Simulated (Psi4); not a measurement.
**CH2Br2 (dibromomethane): PBE/def2-SVPD**

What is the vertical electron affinity of CH2Br2 (dibromomethane) at PBE/def2-SVPD? 

Program for the calculation: Psi4 1.11.

3 further runs of the same task are left out: 2 that didn't finish, 1 set aside as unsound or not needed. Runs told in other sessions of the task aren't counted.

**Experimental background.**

From NIST CCCBDB, for the gas: dipole moment 1.43 D.

How close the calculation comes is told below.

## 1. The system as given

CH2Br2: 5 atoms, total charge 0, spin state singlet. SMILES: `BrCBr`. The coordinates come from a PBE0-D4/def2-TZVP relaxation.

Bond lengths: Br1–C2 1.922 Å, C2–Br3 1.922 Å, C2–H4 1.084 Å, C2–H5 1.084 Å. Angles: Br1–C2–Br3 113.8°, Br1–C2–H4 107.8°, Br1–C2–H5 107.8°, Br3–C2–H4 107.8°, Br3–C2–H5 107.8°, H4–C2–H5 112.1°.

## 2. A single-point energy at PBE/def2-SVPD

ch2br2.dat reads:

```
memory 2200 mb

molecule mol {
  0 1
  Br
  C 1 R2
  Br 2 R3 1 A3
  H 2 R4 3 A4 1 D4
  H 2 R5 4 A5 3 D5

  R2 = 1.922175
  R3 = 1.922092
  A3 = 113.76819
  R4 = 1.083829
  A4 = 107.77884
  D4 = 119.4386
  R5 = 1.083826
  A5 = 112.05163
  D5 = -118.41518
  units angstrom
  symmetry c1
}

set puream true
set e_convergence 1e-09
set d_convergence 1e-08
set scf_type pk
set dft_radial_points 99
set dft_spherical_points 590

result, w = energy('pbe/def2-SVPD', return_wfn=True)
```

Started as:

```console
psi4 -n 1 ch2br2.dat ch2br2.out
```

ch2br2.out:

```text
[...]
  Running in c1 symmetry.
[...]
  Nuclear repulsion =  353.005302791344604
[...]
  Multiplicity = 1
[...]
  Nalpha       = 39
  Nbeta        = 39
[...]
    Number of basis functions: 118
[...]
   @RKS iter   1: -5185.46004846569031   -2.20537e+00   1.72525e-02 DIIS/ADIIS
[...]
   @RKS iter  11: -5186.14331579756526   -4.54747e-12   4.71447e-09 DIIS
[...]
    Orbital Energies [Eh]
    ---------------------
    Doubly Occupied:
       1A   -480.959267     2A   -480.959249     3A    -61.798438
       4A    -61.798421     5A    -55.729843     6A    -55.729828
       7A    -55.725490     8A    -55.725481     9A    -55.725309
      10A    -55.725300    11A    -10.007805    12A     -8.422987
      13A     -8.422969    14A     -6.305034    15A     -6.305025
      16A     -6.290727    17A     -6.290719    18A     -6.290107
      19A     -6.290099    20A     -2.506253    21A     -2.506233
      22A     -2.502721    23A     -2.502700    24A     -2.502256
      25A     -2.502247    26A     -2.491660    27A     -2.491657
      28A     -2.491651    29A     -2.491648    30A     -0.789371
      31A     -0.720117    32A     -0.599182    33A     -0.442713
      34A     -0.404707    35A     -0.390638    36A     -0.276329
[...]
  @RKS Final Energy: -5186.14331579756526
   => Energetics <=
    Nuclear Repulsion Energy =            353.0053027913446044
    One-Electron Energy =               -7919.2156512566762103
    Two-Electron Energy =                2568.0054245028095465
    DFT Exchange-Correlation Energy =    -187.9383918350432623
    Empirical Dispersion Energy =           0.0000000000000000
    VV10 Nonlocal Energy =                  0.0000000000000000
    Total Energy =                      -5186.1433157975652648
[...]
 Multipole Moments:
 ------------------------------------------------------------------------------------
     Multipole            Electronic (a.u.)      Nuclear  (a.u.)        Total (a.u.)
 ------------------------------------------------------------------------------------
 L = 1.  Multiply by 2.5417464519 to convert [e a0] to [Debye]
 Dipole X            :          0.0000058           -0.0000071           -0.0000013
 Dipole Y            :         -3.3087578            3.7637931            0.4550353
 Dipole Z            :         -2.1581251            2.4550715            0.2969464
 Magnitude           :                                                    0.5433547
[...]
```

Wall time 11 s (1 thread of Intel Xeon 6975P-C (Granite Rapids), shared host); peak memory 0.69 GiB.

## 3. The doublet anion: energy and forces at UPBE/def2-SVPD

ch2br2.xyz reads:

```xyz
5
CH2Br2
Br    -0.582370    -0.873340     1.500320
C     -0.105050     0.124070    -0.071970
Br     1.613500    -0.344140    -0.794330
H     -0.075830     1.173320     0.198040
H     -0.850250    -0.079900    -0.832070
```

run.py reads:

```python
import numpy as np
from ase.calculators.psi4 import Psi4
from ase.io import read

a = read('ch2br2.xyz')
calc = Psi4(atoms=a, method='pbe', basis='def2-SVPD', memory='2200MB', num_threads=1, charge=-1, multiplicity=2, label='psi4-calc', reference='uks')
calc.psi4.set_options({'puream': True, 'e_convergence': 1e-09, 'd_convergence': 1e-08, 'scf_type': 'pk', 'dft_radial_points': 99, 'dft_spherical_points': 590, 'maxiter': 100})
a.calc = calc

forces = a.get_forces()
print(f'energy: {a.get_potential_energy():.6f} eV')
print('forces / eV A^-1')
print(np.round(forces, 5))
```

Started as:

```console
python run.py
```

psi4-calc.dat, cut to the lines that bear on the results:

```text
[...]
  Running in c1 symmetry.
[...]
  Nuclear repulsion =  353.005280586444883
[...]
  Multiplicity = 2
[...]
  Nalpha       = 40
  Nbeta        = 39
[...]
    Number of basis functions: 118
[...]
   @UKS iter   1: -5185.18617383925448   -1.93150e+00   1.82159e-02 DIIS/ADIIS
[...]
   @UKS iter  14: -5186.13026383908345   -6.36646e-12   4.84215e-09 DIIS
[...]
   @S^2 Observed:                7.511523235E-01
[...]
  @UKS Final Energy: -5186.13026383908345
   => Energetics <=
    Nuclear Repulsion Energy =            353.0052805864448828
    One-Electron Energy =               -7934.2449482345546130
    Two-Electron Energy =                2583.2590333353255119
    DFT Exchange-Correlation Energy =    -188.1496295262992930
    Empirical Dispersion Energy =           0.0000000000000000
    VV10 Nonlocal Energy =                  0.0000000000000000
    Total Energy =                      -5186.1302638390834545
  UHF NO Occupations:
  HONO-2 :   38  A 1.9998749
  HONO-1 :   39  A 1.9996658
[...]
 Multipole Moments:
 ------------------------------------------------------------------------------------
     Multipole            Electronic (a.u.)      Nuclear  (a.u.)        Total (a.u.)
 ------------------------------------------------------------------------------------
 L = 1.  Multiply by 2.5417464519 to convert [e a0] to [Debye]
 Dipole X            :          2.3641236           -2.6558432           -0.2917196
 Dipole Y            :         -2.7911455            3.1358289            0.3446835
 Dipole Z            :          1.6183738           -1.8184034           -0.2000295
 Magnitude           :                                                    0.4938814
[...]
  -Total Gradient:
     Atom            X                  Y                   Z
    ------   -----------------  -----------------  -----------------
       1        0.020157835259     0.025528057737    -0.046211433828
       2        0.014554601620    -0.017178007542     0.009953437889
       3       -0.049239467362     0.008804823111     0.026305702430
       4        0.001563887674    -0.017819782462    -0.002609437107
       5        0.012977254276     0.000648234711     0.012571407785
[...]
```

Standard output:

```text
energy: -141121.792582 eV
forces / eV A^-1
[[-1.03656 -1.31271  2.37629]
 [-0.74843  0.88333 -0.51183]
 [ 2.532   -0.45276 -1.35269]
 [-0.08042  0.91633  0.13418]
 [-0.66732 -0.03333 -0.64645]]
```

Wall time 26 s (1 thread of Intel Xeon 6975P-C (Granite Rapids), shared host); peak memory 0.74 GiB.

## 4. Outcome

Level: PBE/def2-SVPD.

```
                                         quantity           value
                     singlet CH2Br2: total energy  -5186.14332 Eh
                    singlet CH2Br2: dipole moment          1.38 D
                      singlet CH2Br2: HOMO energy        -6.97 eV
                      singlet CH2Br2: LUMO energy        -2.10 eV
                    singlet CH2Br2: HOMO–LUMO gap         4.88 eV
                      doublet anion: total energy  -5186.13026 Eh
doublet anion: HOMO energy (highest over α and β)         2.48 eV
 doublet anion: LUMO energy (lowest over α and β)         3.07 eV
                              doublet anion: ⟨S²⟩           0.751
          doublet anion: largest force on an atom      2.906 eV/Å
vertical electron affinity (to the doublet anion)       -0.355 eV
```

The anion lies 0.36 eV (34.3 kJ/mol) above the neutral: the electron isn't bound at this level, and such a value depends on the basis. At PBE/def2-SVPD: The measured dipole moment is 1.43 D (NIST CCCBDB); the computed value is 0.05 D (3 %) too low. The HOMO (doublet anion) lies at positive energy, 2.48 eV, from the functional's self-interaction, a short basis or an electron that isn't bound; only total energies against the neutral tell.
